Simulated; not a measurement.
**C2H7AlO: inputs that go wrong**

3 inputs were typed for C2H7AlO. Each is run as it stands; the log then has to tell whether the result can be used.

Method: the settings change from run to run; program: unnamed code, Gaussian basis.

### Step 1. The geometry

An earlier PBE0-D4 in a triple-zeta def2 set relaxation fixed the geometry.

11 atoms, charge 0, spin multiplicity 1.

Atoms are counted from 1 here; the program's logs count them from 0.

Bond lengths: C1–C2 1.497 Å, C1–H5 1.094 Å, C1–H6 1.096 Å, C1–H7 1.092 Å, C2–O3 1.537 Å, C2–Al4 1.950 Å, C2–H8 1.091 Å, O3–Al4 1.958 Å, O3–H9 0.961 Å, Al4–H10 1.585 Å, Al4–H11 1.589 Å. Angles: C2–C1–H5 108.5°, C2–C1–H6 112.9°, C2–C1–H7 111.6°, H5–C1–H6 107.9°, H5–C1–H7 107.4°, H6–C1–H7 108.3°, C1–C2–O3 109.0°, C1–C2–Al4 128.4°, C1–C2–H8 112.4°, O3–C2–Al4 67.1°, O3–C2–H8 107.0°, Al4–C2–H8 117.8°, C2–O3–Al4 66.6°, C2–O3–H9 111.1°, Al4–O3–H9 121.2°, C2–Al4–O3 46.3°, C2–Al4–H10 119.8°, C2–Al4–H11 117.0° and more.

### Step 2. Try 1

Contents of in.yaml:

```yaml
crystal:
  periodic: [false, false, false]
  atoms:
    - {symbol: C, position_ang: [-0.953861, 1.161584, 0.221259]}
    - {symbol: C, position_ang: [-0.440692, -0.236934, 0.074508]}
    - {symbol: O, position_ang: [0.861742, -0.379605, 0.877794]}
    - {symbol: Al, position_ang: [1.051933, -0.871804, -1.008085]}
    - {symbol: H, position_ang: [-1.847442, 1.269569, -0.400232]}
    - {symbol: H, position_ang: [-1.229578, 1.409502, 1.252557]}
    - {symbol: H, position_ang: [-0.224504, 1.896821, -0.125452]}
    - {symbol: H, position_ang: [-1.138783, -0.979744, 0.463307]}
    - {symbol: H, position_ang: [0.775899, -1.050136, 1.561100]}
    - {symbol: H, position_ang: [1.969447, 0.169704, -1.774014]}
    - {symbol: H, position_ang: [1.241140, -2.445858, -1.122044]}
basis:
  gaussian: {orbitals: x2c-TZVPPall, nuclear_model: gaussian}
magnetization: {spin_polarized: true, initial_magnetization: 6}
hamiltonian: {xc: {name: r2SCAN50}}
output: {forces: true}
```

Launch:

```
$ dft run in.yaml --threads 2 --pin off --events-out ev --progress --plain --max-ram 4352MiB
```

What it wrote, shortened:

```text
Functional definition: r2SCAN50
  name "r2SCAN50"
  cite "Bursch, Neugebauer, Ehlert & Grimme, J. Chem. Phys. 156, 134105 (2022) doi:10.1063/5.0086040"
  cite "Furness, Kaplan, Ning, Perdew & Sun, J. Phys. Chem. Lett. 11, 8208 (2020) doi:10.1021/acs.jpclett.0c02405"
  cite "Furness, Kaplan, Ning, Perdew & Sun, J. Phys. Chem. Lett. 11, 9248 (2020) doi:10.1021/acs.jpclett.0c03077"
  parent r2scan
[...]
1347 factors; their error is unknown
[...]
mean field -10824.60317061 eV, -397.7968293403 hartree, gradient 1.8e-5 eV, S^2 12.013455; 2 other end points of the search recorded, 0 dependent functions left out
[...]
reference -10824.60318145 eV, -397.7968297388 hartree; 23, 17 occupied and 210, 216 virtual orbitals, 1347 factors
Total energy: -10824.60318145 eV, -397.7968297388 hartree
Relativity: scalar
Atom 0 at    -0.953861     1.161584     0.221259 Å, force     0.185663     0.238858    -1.592971 eV/Å
Atom 1 at    -0.440692    -0.236934     0.074508 Å, force    -3.035888     2.325995     5.642634 eV/Å
Atom 2 at     0.861742    -0.379605     0.877794 Å, force    -0.708974     2.066659    -2.970140 eV/Å
Atom 3 at     1.051933    -0.871804    -1.008085 Å, force     1.546813    -0.484482    -1.154168 eV/Å
Atom 4 at    -1.847442     1.269569    -0.400232 Å, force     0.126999     0.048039     0.159280 eV/Å
Atom 5 at    -1.229578     1.409502     1.252557 Å, force     0.337142    -0.488517    -0.323642 eV/Å
Atom 6 at    -0.224504     1.896821    -0.125452 Å, force    -0.258347    -0.130416     0.250432 eV/Å
Atom 7 at    -1.138783    -0.979744     0.463307 Å, force     0.310451    -0.606478    -0.390990 eV/Å
Atom 8 at     0.775899    -1.050136     1.561100 Å, force    -0.276757    -2.286160     1.479492 eV/Å
Atom 9 at     1.969447     0.169704    -1.774014 Å, force     2.263821     4.043976    -1.717709 eV/Å
Atom 10 at     1.241140    -2.445858    -1.122044 Å, force    -0.490923    -4.727474     0.617782 eV/Å
Dipole moment:    -0.548085     0.405771     0.161048 e Å
```

It took 34 s on 2 threads of Arm Neoverse V1, shared host; peak memory 0.76 GiB.

**Diagnosis.** The run converged, but a converged run isn't a right one. The spin is set far too high for this molecule. It asks for 6 unpaired electrons; the ground state has 0. Its energy belongs to an excited spin state, not the ground state. To mend it, set initial_magnetization back to that of the ground state.

### Step 3. Try 2

Contents of in.yaml:

```yaml
crystal:
  periodic: [false, false, false]
  atoms:
    - {symbol: C, position_ang: [-0.572317, 0.696950, 0.154881]}
    - {symbol: C, position_ang: [-0.264415, -0.142160, 0.044705]}
    - {symbol: O, position_ang: [0.517045, -0.227763, 0.614456]}
    - {symbol: Al, position_ang: [0.631160, -0.610263, -0.604851]}
    - {symbol: H, position_ang: [-1.108465, 0.761741, -0.280162]}
    - {symbol: H, position_ang: [-0.860705, 0.845701, 0.751534]}
    - {symbol: H, position_ang: [-0.134702, 1.138093, -0.075271]}
    - {symbol: H, position_ang: [-0.683270, -0.587846, 0.324315]}
    - {symbol: H, position_ang: [0.465539, -0.735095, 0.936660]}
    - {symbol: H, position_ang: [1.181668, 0.101822, -1.241810]}
    - {symbol: H, position_ang: [0.744684, -1.467515, -0.785431]}
basis:
  gaussian: {orbitals: STO-3G}
magnetization: {spin_polarized: true, initial_magnetization: 2}
hamiltonian: {xc: {name: HSE06}}
accuracy: high
```

Same command.

What it wrote, shortened:

```text
Functional definition: HSE06
  name "HSE06"
  cite "Heyd, Scuseria & Ernzerhof, J. Chem. Phys. 118, 8207 (2003) doi:10.1063/1.1564060"
  cite "Krukau, Vydrov, Izmaylov & Scuseria, J. Chem. Phys. 125, 224106 (2006) doi:10.1063/1.2404663"
  cite "Heyd & Scuseria, J. Chem. Phys. 120, 7274 (2004) doi:10.1063/1.1668634"
  cite "Ernzerhof & Perdew, J. Chem. Phys. 109, 3313 (1998) doi:10.1063/1.476928"
  cite "Perdew, Burke & Ernzerhof, Phys. Rev. Lett. 77, 3865 (1996) doi:10.1103/PhysRevLett.77.3865"
  parent pbe
[...]
  # The whole range is PBE's own exchange, as in plane waves. The composition of these papers is wPBEh.
[...]
712 factors; integrals over basis functions are off by at most 3.3e-9 eV
59 factors; integrals over basis functions are off by at most 1.0e-9 eV
[...]
mean field -10557.53896443 eV, -387.9824007857 hartree, gradient 1.7e-8 eV, S^2 2.001982; 3 other end points of the search recorded, 0 dependent functions left out
reference -10557.53896648 eV, -387.9824008612 hartree; 21, 19 occupied and 10, 12 virtual orbitals, 712 factors
Total energy: -10557.53896648 eV, -387.9824008612 hartree
```

Wall time 4.5 s (2 threads of Arm Neoverse V1, shared host).

**Diagnosis.** It ended without an error, which proves nothing about the input. The geometry is squeezed well below its size. The shortest distance is 0.60 Å (O3–H9), against 0.96 Å in the relaxed molecule. It also asks for charge 0 and multiplicity 3, another species or state than the molecule above. Its energy is no property of the relaxed molecule. Fix: use the relaxed coordinates, and set charge and spin to those of the species named.

### Step 4. Try 3

Contents of in.yaml:

```yaml
crystal:
  periodic: [false, false, false]
  atoms:
    - {symbol: C, position_ang: [-0.953861, 1.161584, 0.221259]}
    - {symbol: C, position_ang: [-0.440692, -0.236934, 0.074508]}
    - {symbol: O, position_ang: [0.861742, -0.379605, 0.877794]}
    - {symbol: Al, position_ang: [1.051933, -0.871804, -1.008085]}
    - {symbol: H, position_ang: [-1.847442, 1.269569, -0.400232]}
    - {symbol: H, position_ang: [-1.229578, 1.409502, 1.252557]}
    - {symbol: H, position_ang: [-0.224504, 1.896821, -0.125452]}
    - {symbol: H, position_ang: [-1.138783, -0.979744, 0.463307]}
    - {symbol: H, position_ang: [0.775899, -1.050136, 1.561100]}
    - {symbol: H, position_ang: [1.969447, 0.169704, -1.774014]}
    - {symbol: H, position_ang: [1.241140, -2.445858, -1.122044]}
basis:
  gaussian: {orbitals: def2-TZVPD, final_grid: {core_spheres: 20, valence_spheres: 16, degree: 47}}
magnetization: {spin_polarized: true, initial_magnetization: 6}
hamiltonian: {xc: {name: HF}}
correlation: {method: rpa, electrons: all}
```

The command is unchanged.

What it wrote:

```text
Functional definition: HF
  name "HF"
  cite "Fock, Z. Phys. 61, 126 (1930) doi:10.1007/BF01340294"
  parent pbe
  exchange = exact_x
  correlation = 0
1525 factors; integrals over basis functions are off by at most 9.2e-4 eV
mean field evaluation 1: about -10767.8686 eV, gradient 2.2e1 eV
mean field evaluation 2: about -10767.8734 eV, gradient 2.2e1 eV
mean field evaluation 4: about -10772.3315 eV, gradient 5.0e0 eV
mean field evaluation 8: about -10773.5253 eV, gradient 8.3e-1 eV
mean field evaluation 16: about -10773.6063 eV, gradient 1.8e-1 eV
mean field evaluation 32: about -10773.6263 eV, gradient 1.3e-4 eV
mean field evaluation 64: about -10773.2026 eV, gradient 2.9e0 eV
mean field -10775.71955528 eV, -396.0003896117 hartree, gradient 1.9e-6 eV, S^2 12.017006; 9 other end points of the search recorded, 0 dependent functions left out
reference -10775.71955528 eV, -396.0003896117 hartree; 23, 17 occupied and 197, 203 virtual orbitals, 1525 factors
Total energy: -10802.76688375 eV, -396.9943605995 hartree
```

It took 71 s on 2 threads of Arm Neoverse V1, shared host; peak memory 0.69 GiB.

Diagnosis: The run converged, but a converged run isn't a right one. The spin is set far too high for this molecule. It asks for 6 unpaired electrons; the ground state has 0. Its energy belongs to an excited spin state, not the ground state. To mend it, set initial_magnetization back to that of the ground state.

### Step 5. How the tries ended

| try | level | ended | cause | time |
| --- | --- | --- | --- | --- |
| 1 | r2SCAN50/x2c-TZVPPall | converged | the spin is set far too high for this molecule | 34 s |
| 2 | HSE06/STO-3G | converged | the geometry is squeezed well below its size | 4.5 s |
| 3 | RPA/def2-TZVPD | converged | the spin is set far too high for this molecule | 71 s |

In words: 3 converged. The dangerous case is the input that converges on a wrong geometry, charge, spin, basis or grid: often only a look at the input shows it.
